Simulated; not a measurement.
# V3O5: one candidate structure, part 3 of 3

Where does V3O5 go from the start given, structure listed in a database for this formula (Cc, No. 9)?

DFT PBE, scalar-relativistic, plane waves, PAW.

**4. Full relaxation**

input.yaml reads:

```yaml
crystal:
  lattice:
    - [5.0384146689, -2.4900079703, 0.0]
    - [5.0384146689, 2.4900079703, 0.0]
    - [-2.6727219933, 0.0, 6.5616586067]
  atoms:
    - { symbol: V, position: [0.0, 0.0, 0.5], spin: 1.4 }
    - { symbol: V, position: [0.3777065616, 0.3647906342, 0.281219757], spin: 1.4 }
    - { symbol: V, position: [0.6352093658, 0.6222934384, 0.218780243], spin: 1.4 }
    - { symbol: V, position: [0.0, 0.0, 0.0], spin: 1.4 }
    - { symbol: V, position: [0.3647906342, 0.3777065616, 0.781219757], spin: 1.4 }
    - { symbol: V, position: [0.6222934384, 0.6352093658, 0.718780243], spin: 1.4 }
    - { symbol: O, position: [0.1940053481, 0.8059946519, 0.25] }
    - { symbol: O, position: [0.8059946519, 0.1940053481, 0.75] }
    - { symbol: O, position: [0.6564662407, 0.9575955347, 0.3369229799] }
    - { symbol: O, position: [0.9575955347, 0.6564662407, 0.8369229799] }
    - { symbol: O, position: [0.3435337593, 0.0424044653, 0.6630770201] }
    - { symbol: O, position: [0.0424044653, 0.3435337593, 0.1630770201] }
    - { symbol: O, position: [0.5755698047, 0.2603506032, 0.0549880472] }
    - { symbol: O, position: [0.2603506032, 0.5755698047, 0.5549880472] }
    - { symbol: O, position: [0.4244301953, 0.7396493968, 0.9450119528] }
    - { symbol: O, position: [0.7396493968, 0.4244301953, 0.4450119528] }
basis:
  ecutwfc: 420
kpoints:
  mp_grid: { grid: [8, 8, 6] }
hamiltonian:
  xc: pbe
scf:
  occupations: { method: gaussian, width: 0.1 }
output:
  forces: true
  stress: true
  eigenvalues: true
  populations: true
magnetization:
  spin_polarized: true
relax:
  adjacent_minimum: "off"
  f_tol: 0.01
  max_steps: 80
  cell: { stress_tol: 0.05 }
```

Launch:

```sh
dft run input.yaml --threads 4 --pin off --max-ram 10240MiB --backend cpu --events-out ev --progress --plain --runs-dir out
```

Output:

```text
Warning: RAYON_NUM_THREADS=4 ignored (pool sized by the plan → 4); use --threads N
Engine: dft, aarch64-unknown-linux-gnu
Pseudopotentials: kind: paw
Pseudopotential: V, paw, valence charge 13, recommended cutoff 420 eV (normal), V.paw
Pseudopotential: O, paw, valence charge 6, recommended cutoff 420 eV (normal), O.paw
Functional definition: PBE
  parameter kappa = 0.804
  parameter beta = 0.06672455060314922
  exchange = pbe_x(kappa = kappa, mu = beta*pi^2/3)
  correlation = pbe_c(beta = beta)
Crystal: 16 atoms, lattice volume = 164.641 Å³
Basis set: ecut = 420 eV, 3249 PW (Γ), exchange–correlation on 80×80×96 points (8 copies of the dense FFT grid, shifted against one another)
Bands: 90, of which v1, the nominal top of the filled ones, is band 69 counted from 1 (68 counted from 0)
Symmetry: 4 space group operations
Space group: C2/c (ITA 15), of the structure as read, at distance tolerance 5.5e-5 Å
Magnetic group: BNS 15.85 (UNI 92), of the structure as read, at distance tolerance 5.5e-5 Å
k-points: 114 of 384
Non-local potential: V, projectors of the file, l = 0: 3, l = 1: 2, l = 2: 3, l = 3: 1
Non-local potential: O, projectors of the file, l = 0: 2, l = 1: 2, l = 2: 1
PAW form: soft (Blöchl's): semilocal exchange-correlation on the pseudo side does not see the compensation charge
PAW one-centre angular grid: V, 590 points (default); XC on 64 Gauss nodes
PAW one-centre angular grid: O, 110 points (default); XC on 64 Gauss nodes
Initial density: superposition of atomic densities (chi_scale 0.1, normalization cell, long waves kept (reshape's long-wave potential 0.02 eV rms))
Starting moments: Σ|m| = 8.4 μB on 6 of 16 sites
Initial wavefunctions: pseudopotential atomic-orbital guess
Functional: x = pbe(κ = 0.804, μ = 0.2195149727645171), c = pbe(β = 0.06672455060314922)
SCF iter   1: F=—  HF=-23159.955759 eV  |F-HF|=—  |Δ(HF+E_count)|=         —  Δρ=4.27e-2 (↑4.27e-2 ↓2.50e-2)  dr2=5.12e0  dr2_m=6.61e-1  M=8.739 μB ∫|m|=9.191 μB  β_m=0.30  ethr=3.10e-3  ⟨swp⟩=5.0  Hψ=67648  notcnv=0
Mixer restart at iter 1: flushing history
preconditioner: auto → Kerker (q_TF=auto, 2.649 Å⁻¹)  [metal: Δε(μ)=0.000 eV  Ē_g=9.757 eV  σ=0.100 eV  W_gap=0.00  n_scr=48 (ndim 8)  ℏωp=27.5 eV  f_vac=0.000  D(μ)=14.31/eV (n_scr^D=176)]
spin=Collinear: Kerker preconditioning applied to the charge; magnetization (m = ρ↑ − ρ↓) channel mixes plain (no charge-response kernel on spin).
SCF iter   2: F=—  HF=-23160.500340 eV  |F-HF|=—  |Δ(HF+E_count)|=   5.45e-1  Δρ=3.32e-2 (↑3.32e-2 ↓1.91e-2)  dr2=3.42e0  dr2_m=4.12e-1  M=8.989 μB ∫|m|=9.461 μB  β_m=0.65  ethr=3.10e-3  ⟨swp⟩=2.0  Hψ=25861  notcnv=0  defer=2256
SCF iter   3: F=—  HF=-23161.114934 eV  |F-HF|=—  |Δ(HF+E_count)|=   6.15e-1  Δρ=7.77e-3 (↑6.81e-3 ↓7.77e-3)  dr2=4.03e-1  dr2_m=2.51e-2  M=9.943 μB ∫|m|=10.572 μB  β_m=0.78  ethr=2.48e-3  ⟨swp⟩=3.4  Hψ=39678  notcnv=0  defer=2256
SCF iter   4: F=—  HF=-23161.170590 eV  |F-HF|=—  |Δ(HF+E_count)|=   5.57e-2  Δρ=3.28e-3 (↑3.28e-3 ↓2.72e-3)  dr2=8.84e-2  dr2_m=3.32e-3  M=10.000 μB ∫|m|=10.833 μB  β_m=0.86  ethr=2.92e-4  ⟨swp⟩=2.8  Hψ=37669  notcnv=0  defer=2338
SCF iter   5: F=—  HF=-23161.189246 eV  |F-HF|=—  |Δ(HF+E_count)|=         —  Δρ=2.28e-3 (↑2.28e-3 ↓1.53e-3)  dr2=2.82e-2  dr2_m=1.09e-3  M=10.000 μB ∫|m|=10.901 μB  β_m=0.86  ethr=6.40e-5  ⟨swp⟩=2.0  Hψ=29255  notcnv=0  defer=2338
Mixer restart at iter 5: flushing history
SCF iter   6: F=—  HF=-23161.193364 eV  |F-HF|=—  |Δ(HF+E_count)|=   4.12e-3  Δρ=1.61e-3 (↑1.61e-3 ↓1.10e-3)  dr2=1.29e-2  dr2_m=3.07e-4  M=10.000 μB ∫|m|=10.923 μB  β_m=0.79  ethr=2.04e-5  ⟨swp⟩=2.0  Hψ=34976  notcnv=0  defer=2338
SCF iter   7: F=—  HF=-23161.193987 eV  |F-HF|=—  |Δ(HF+E_count)|=   6.23e-4  Δρ=5.95e-4 (↑5.95e-4 ↓5.83e-4)  dr2=5.00e-3  dr2_m=3.11e-5  M=10.000 μB ∫|m|=10.918 μB  β_m=0.89  ethr=9.38e-6  ⟨swp⟩=2.0  Hψ=30744  notcnv=0  defer=2338
SCF iter   8: F=—  HF=-23161.195095 eV  |F-HF|=—  |Δ(HF+E_count)|=   1.11e-3  Δρ=4.38e-4 (↑4.38e-4 ↓3.19e-4)  dr2=1.20e-3  dr2_m=4.15e-5  M=10.000 μB ∫|m|=10.921 μB  β_m=0.82  ethr=3.62e-6  ⟨swp⟩=2.0  Hψ=28176  notcnv=0  defer=2338
SCF iter   9: F=—  HF=-23161.195374 eV  |F-HF|=—  |Δ(HF+E_count)|=   2.79e-4  Δρ=1.38e-4 (↑1.38e-4 ↓1.06e-4)  dr2=1.35e-4  dr2_m=3.31e-6  M=10.000 μB ∫|m|=10.922 μB  β_m=0.80  ethr=8.69e-7  ⟨swp⟩=2.0  Hψ=28528  notcnv=0  defer=2338
SCF iter  10: F=—  HF=-23161.195385 eV  |F-HF|=—  |Δ(HF+E_count)|=   1.08e-5  Δρ=1.71e-4 (↑1.71e-4 ↓3.89e-5)  dr2=6.31e-5  dr2_m=1.02e-5  M=10.000 μB ∫|m|=10.921 μB  β_m=0.81  ethr=9.81e-8  ⟨swp⟩=2.0  Hψ=28886  notcnv=0  defer=2338
SCF iter  11: F=—  HF=-23161.195396 eV  |F-HF|=—  |Δ(HF+E_count)|=   1.10e-5  Δρ=7.24e-5 (↑7.24e-5 ↓1.90e-5)  dr2=1.62e-5  dr2_m=1.59e-6  M=10.000 μB ∫|m|=10.920 μB  β_m=0.91  ethr=4.58e-8  ⟨swp⟩=2.3  Hψ=26647  notcnv=0  defer=2338
SCF iter  12: F=—  HF=-23161.195395 eV  |F-HF|=—  |Δ(HF+E_count)|=   7.16e-7  Δρ=1.39e-5 (↑1.39e-5 ↓6.29e-6)  dr2=3.11e-7  dr2_m=9.07e-8  M=10.000 μB ∫|m|=10.920 μB  β_m=0.95  ethr=1.18e-8  ⟨swp⟩=2.3  Hψ=30443  notcnv=0  defer=2338
SCF iter  13: F=—  HF=-23161.195395 eV  |F-HF|=—  |Δ(HF+E_count)|=   2.49e-7  Δρ=1.00e-5 (↑1.00e-5 ↓2.85e-6)  dr2=2.32e-7  dr2_m=3.13e-8  M=10.000 μB ∫|m|=10.920 μB  β_m=0.98  ethr=2.25e-10  ⟨swp⟩=2.0  Hψ=29969  notcnv=0  defer=2338
SCF iter  14: F=—  HF=-23161.195395 eV  |F-HF|=—  |Δ(HF+E_count)|=   1.52e-8  Δρ=6.52e-6 (↑6.52e-6 ↓2.15e-6)  dr2=1.00e-7  dr2_m=1.37e-8  M=10.000 μB ∫|m|=10.920 μB  β_m=0.83  ethr=1.68e-10  ⟨swp⟩=2.0  Hψ=35135  notcnv=0  defer=2338
SCF iter  15: F=—  HF=-23161.195395 eV  |F-HF|=—  |Δ(HF+E_count)|=   3.39e-9  Δρ=2.11e-6 (↑2.11e-6 ↓6.88e-7)  dr2=1.41e-8  dr2_m=1.40e-9  M=10.000 μB ∫|m|=10.920 μB  β_m=0.91  ethr=7.27e-11  ⟨swp⟩=2.2  Hψ=27418  notcnv=0  defer=2338
SCF iter  16: F=-23161.195395 eV  HF=-23161.195395 eV  |F-HF|=4.14e-8  |Δ(HF+E_count)|=   2.82e-9  Δρ=3.87e-6 (↑3.87e-6 ↓3.98e-7)  dr2=4.49e-8  dr2_m=4.89e-9  M=10.000 μB ∫|m|=10.920 μB  ethr=1.02e-11  ⟨swp⟩=7.2  Hψ=71156  notcnv=0
SCF 1 converged in 16 iterations: F = -23161.195395 eV  dr2 = 4.49e-8
relax step   1: F+E_penalty+E_count = -23161.19539506 eV  Δ(F+E_penalty+E_count) = +0.000e0 eV  max|allowed force component| = 1.765e-2 eV/Å  Δτ_max = 0.0000 Å  P = +0.018 GPa  Ω = 164.641 Å³  (16 SCF iters, dr2 threshold 1.00e-7 eV, accepted)
[... 18 lines left out ...]
relax step   2: F+E_penalty+E_count = -23161.19541313 eV  Δ(F+E_penalty+E_count) = -1.807e-5 eV  max|allowed force component| = 1.113e-2 eV/Å  Δτ_max = 0.0005 Å  P = +0.009 GPa  Ω = 164.648 Å³  energy of the carried Pulay correction = -3.528e-5 eV  (10 SCF iters, dr2 threshold 1.95e-8 eV, accepted)
[... 17 lines left out ...]
relax step   3: F+E_penalty+E_count = -23161.19541264 eV  Δ(F+E_penalty+E_count) = +4.920e-7 eV  max|allowed force component| = 2.682e-3 eV/Å  Δτ_max = 0.0008 Å  P = -0.003 GPa  Ω = 164.655 Å³  energy of the carried Pulay correction = -6.743e-5 eV  (12 SCF iters, dr2 threshold 7.75e-9 eV, accepted)
[... 12 lines left out ...]
relax step   4: F+E_penalty+E_count = -23161.19547018 eV  Δ(F+E_penalty+E_count) = -5.754e-5 eV  max|allowed force component| = 2.691e-3 eV/Å  Δτ_max = 0.0000 Å  P = -0.002 GPa  Ω = 164.655 Å³  stress off target by 2.00e-2 GPa  SCF on the basis re-selected at this cell (its energy is not comparable with the rows above)  (7 SCF iters)
basis re-selected at this cell: Δ(F+E_penalty+E_count) = -5.754e-5 eV, ΔP = +0.001 GPa vs the last step (what re-selecting the basis moved, of the pressure what is left beyond the Pulay correction that the steps carried, after the strain that the cell walked since its last selection, with what the two solves' SCF thresholds leave and, on support functions, any second-order correction that the steps lacked; it is no measure of the basis error at this ecutwfc). This SCF's stress stands 2.00e-2 GPa from its target on what of the cell is left free (relax.cell.stress_tol is 5.00e-2 GPa) and its largest allowed force component is 2.69e-3 eV/Å (relax.f_tol is 1.00e-2 eV/Å): within both
SCF converged after 7 iterations
Magnetization: 10.0000 μB (74.0000 up, 64.0000 down)
Absolute magnetization: 10.9216 μB (∫|ρ↑−ρ↓|, with the PAW one-centre terms)
Spin contamination: 0.1089 ħ² per cell (⟨S²⟩ above its minimum at these occupations)
Per-site moments (μB) at R_I (Å): [(1.392183897825528, 0.8229090976944153), (1.2107037301897632, 0.7616040148634274), (1.2107037301897627, 0.7616040148634271), (1.392183897825528, 0.822909097694415), (1.2107037301897643, 0.7616040148634278), (1.2107037301897636, 0.7616040148634278), (-0.01866689718327951, 0.8323466045121678), (-0.018666897183279373, 0.8323466045121676), (-0.0608621541611215, 0.7616040148634271), (-0.060862154161121694, 0.7616040148634278), (-0.06086215416112141, 0.7616040148634278), (-0.06086215416112173, 0.7616040148634274), (-0.02486369619415971, 0.817201191240381), (-0.02486369619415956, 0.8172011912403815), (-0.02486369619415948, 0.8172011912403819), (-0.024863696194159724, 0.8172011912403814)]
Free energy (F): -23161.195470 eV
Harris-Foulkes:  -23161.195470 eV  (|F-HF|=9.82e-11)
Internal energy: -23161.149160 eV  (E = F + TS)
E sigma→0 (E₀):  -23161.172315 eV
Entropy (-TS):   -0.046310 eV (-2.894 meV/atom)
Fermi energy:    11.836648 eV
--- Per-component energies (eV) ---
  E_band       = -1253.351754
  E_kinetic    = 3760.309774
  E_local      = -10249.461805  (includes V_loc(G=0)·N_el)
  E_nonlocal   = 202.252629
  E_hartree    = 4248.064383
  E_xc         = -1516.848015
  E_vxc        = -1928.882277  (∫ρ·V_xc dr)
  E_paw        = -8253.318092  (= ΣΔE_a)
  E_vpaw       = -1533.725181  (= ΣTr[D̂ρ^β])
  E_aug_tail   = 0.026284  (compensation charges beyond the density's cutoff)
  E_ewald      = -11352.174319
  E_smearing   = -0.046310  (= −TS)
  E_closure    = -0.000000  (closes the sum)
  Σ components = -23161.195470   (vs F -23161.195470, Δ=0.00e0)
--- Forces (eV/Å), atoms counted from 1 ---
  atom   1  V     -0.00000000     0.00000000     0.00000000
  atom   2  V      0.00269098     0.00109049    -0.00103675
  atom   3  V     -0.00269098     0.00109049     0.00103675
  atom   4  V      0.00000000     0.00000000    -0.00000000
  atom   5  V      0.00269098    -0.00109049    -0.00103675
  atom   6  V     -0.00269098    -0.00109049     0.00103675
  atom   7  O     -0.00000000    -0.00096124     0.00000000
  atom   8  O      0.00000000     0.00096124    -0.00000000
  atom   9  O      0.00153727    -0.00203280     0.00132860
  atom  10  O      0.00153727     0.00203280     0.00132860
  atom  11  O     -0.00153727     0.00203280    -0.00132860
  atom  12  O     -0.00153727    -0.00203280    -0.00132860
  atom  13  O     -0.00089778     0.00031373     0.00068641
  atom  14  O     -0.00089778    -0.00031373     0.00068641
  atom  15  O      0.00089778    -0.00031373    -0.00068641
  atom  16  O      0.00089778     0.00031373    -0.00068641
  max |Σ_I F_I| component: 4.34e-19 eV/Å
--- Stress (GPa, compression-positive) ---
       -0.016727       0.000000      -0.010094
        0.000000      -0.001383      -0.000000
       -0.010094      -0.000000       0.011169
  P = ⅓ Tr σ = -0.0023 GPa (-0.023 kbar)
--- Band table (eV; the first three rows and the last of 228) ---
  k-point 0 ↑: bands = ["-54.0923", "-54.0841", "-54.0662", "-54.0626", "-53.9827", "-53.9812", "-28.1236", "-28.1058", "-28.0267", "-28.0047", "-27.9927", "-27.9487", "-27.9309", "-27.9158", "-27.9123", "-27.8925", "-27.8764", "-27.8650", "-27.8570", "-27.8387", "-27.8005", "-27.7848", "-27.7613", "-27.7437", "-8.6961", "-7.5515", "-7.5099", "-7.3240", "-7.3025", "-7.2456", "-7.1025", "-6.9947", "-6.9451", "-6.8576", "4.1747", "4.4984", "4.7773", "4.8642", "4.9975", "5.1739", "5.2901", "5.3105", "5.3961", "5.4438", "5.5911", "5.6598", "6.1057", "6.1280", "6.1870", "6.2938", "6.5663", "6.9878", "7.1421", "7.2765", "7.3081", "7.3919", "7.4582", "7.4851", "7.7019", "8.3781", "8.6240", "8.7916", "8.8110", "8.8800", "10.9619", "10.9881", "11.0568", "11.0815", "11.3142", "11.4231", "11.4557", "11.6074", "11.7451", "11.8089", "11.9402", "11.9481", "12.0893", "12.1578", "12.2734", "12.5754", "12.8067", "13.0694", "13.5804", "14.0236", "14.1056", "14.2886", "14.3548", "14.4136", "14.4855", "14.7807"]
[... 3 lines left out ...]
--- Relaxed structure (3 steps of the walk, 3 accepted, 1 SCFs on fresh bases) ---
  F+E_penalty+E_count = -23161.19547018 eV   max|allowed force component| = 2.691e-3 eV/Å   (the final SCF, on the basis selected at the relaxed cell)
  cell:  # Å, volume = 164.6552 Å³
    - [5.038861600646931, -2.490728672720066, 0.0004003300759063966]
    - [5.038861600646931, 2.490728672720066, 0.0004003300759063966]
    - [-2.672437716385, 2.5704395915639146e-20, 6.559527890076086]
  atoms:
    - { symbol: V, position: [2.7755575615628914e-17, 2.7755575615628914e-17, 0.5000000000000001] }
    - { symbol: V, position: [0.3777847887475516, 0.3647343199469506, 0.2811244065233278] }
    - { symbol: V, position: [0.6352656800530494, 0.6222152112524484, 0.21887559347667232] }
    - { symbol: V, position: [-1.0260008673630677e-21, 2.375726987958811e-21, -1.2586103195458446e-21] }
    - { symbol: V, position: [0.3647343199469507, 0.3777847887475517, 0.781124406523328] }
    - { symbol: V, position: [0.6222152112524483, 0.6352656800530493, 0.7188755934766722] }
    - { symbol: O, position: [0.19421172865495778, 0.805788271345042, 0.25000000000000006] }
    - { symbol: O, position: [0.8057882713450422, 0.1942117286549579, 0.7500000000000001] }
    - { symbol: O, position: [0.6566376168906379, 0.9576136179478106, 0.33703310365847516] }
    - { symbol: O, position: [0.9576136179478105, 0.6566376168906378, 0.8370331036584753] }
    - { symbol: O, position: [0.34336238310936223, 0.042386382052189475, 0.662966896341525] }
    - { symbol: O, position: [0.04238638205218947, 0.34336238310936223, 0.1629668963415248] }
    - { symbol: O, position: [0.5756946288924231, 0.2603548154025059, 0.05496141669763324] }
    - { symbol: O, position: [0.26035481540250593, 0.5756946288924232, 0.5549614166976333] }
    - { symbol: O, position: [0.4243053711075768, 0.739645184597494, 0.945038583302367] }
    - { symbol: O, position: [0.7396451845974941, 0.42430537110757693, 0.4450385833023668] }
--- Löwdin populations: 16 sites ---
  site symbol       q [e]    m [muB]
     0      V     11.7468     1.8391
     1      V     11.7302     1.6922
     2      V     11.7302     1.6922
     3      V     11.7468     1.8391
     4      V     11.7302     1.6922
     5      V     11.7302     1.6922
     6      O      6.7612    -0.0264
     7      O      6.7612    -0.0264
     8      O      6.6643    -0.0825
     9      O      6.6643    -0.0825
    10      O      6.6643    -0.0825
    11      O      6.6643    -0.0825
    12      O      6.7317    -0.0342
    13      O      6.7317    -0.0342
    14      O      6.7317    -0.0342
    15      O      6.7317    -0.0342
  spilling = 0.003471 (of n_electrons = 138.000000)
```

It took 6.6 min on 4 threads of Arm Neoverse V1, shared host; peak memory 2.4 GiB.

The steps of the relaxation:

```csv
step,energy from step 1 (eV/cell),largest force component (eV/Å),pressure (GPa),volume (Å³)
1,0.0000,0.0177,0.02,164.64
2,0.0000,0.0111,0.01,164.65
3,0.0000,0.0027,0.00,164.66
4,-0.0001,0.0027,0.00,164.66
```

Step 1 is the start. Step 4 repeats the geometry before it on a plane-wave basis chosen anew for that cell, so its energy need not be comparable with the rows above.

Lengths and angles in the start's conventional setting:

|  | before | after | change |
| --- | --- | --- | --- |
| a (Å) | 10.077 | 10.078 | 0.0 % |
| b (Å) | 4.980 | 4.981 | 0.0 % |
| c (Å) | 7.085 | 7.083 | 0.0 % |
| volume (Å³/atom) | 10.29 | 10.29 | 0.0 % |
| shortest distance (Å) | 1.845 | 1.846 | +0.1 % |
| space group (0.01 Å) | C2/c | C2/c | same |

The run keeps the 4 symmetry operations of the start, so it could not have lowered the symmetry.

By site:

| atom | moment in the atom's sphere (μB) | Löwdin electrons |
| --- | --- | --- |
| V1 | 1.39 | 11.75 |
| V2 | 1.21 | 11.73 |
| V3 | 1.21 | 11.73 |
| V4 | 1.39 | 11.75 |
| V5 | 1.21 | 11.73 |
| V6 | 1.21 | 11.73 |
| O7 | -0.02 | 6.76 |
| O8 | -0.02 | 6.76 |
| O9 | -0.06 | 6.66 |
| O10 | -0.06 | 6.66 |
| O11 | -0.06 | 6.66 |
| O12 | -0.06 | 6.66 |
| O13 | -0.02 | 6.73 |
| O14 | -0.02 | 6.73 |
| O15 | -0.02 | 6.73 |
| O16 | -0.02 | 6.73 |

The Löwdin counts miss 0.48 of the 138 electrons, which the atomic orbitals do not span, so they are no charges.

**5. Results**

The summary covers parts 1 to 3. Changes of volume or cell count from the first structure of part 1.

Formation energies count from the elements, computed with the same settings in runs not shown here.

```
                          quantity                                                                        value
               cell (conventional)  a = 10.078 Å, b = 4.981 Å, c = 7.083 Å, α = 90.00°, β = 112.16°, γ = 90.00°
                       space group                                                                C2/c (No. 15)
                            volume                                                                10.29 Å³/atom
                   gap on the mesh                                                                 none (metal)
formation energy from the elements                                                               -2.314 eV/atom
                    largest moment                                                                      1.39 μB
```

The structure ended in another space group than at the start: Cc to C2/c. With -2.31 eV/atom it lies under the elements, which doesn't yet make it stable against other compounds of them.
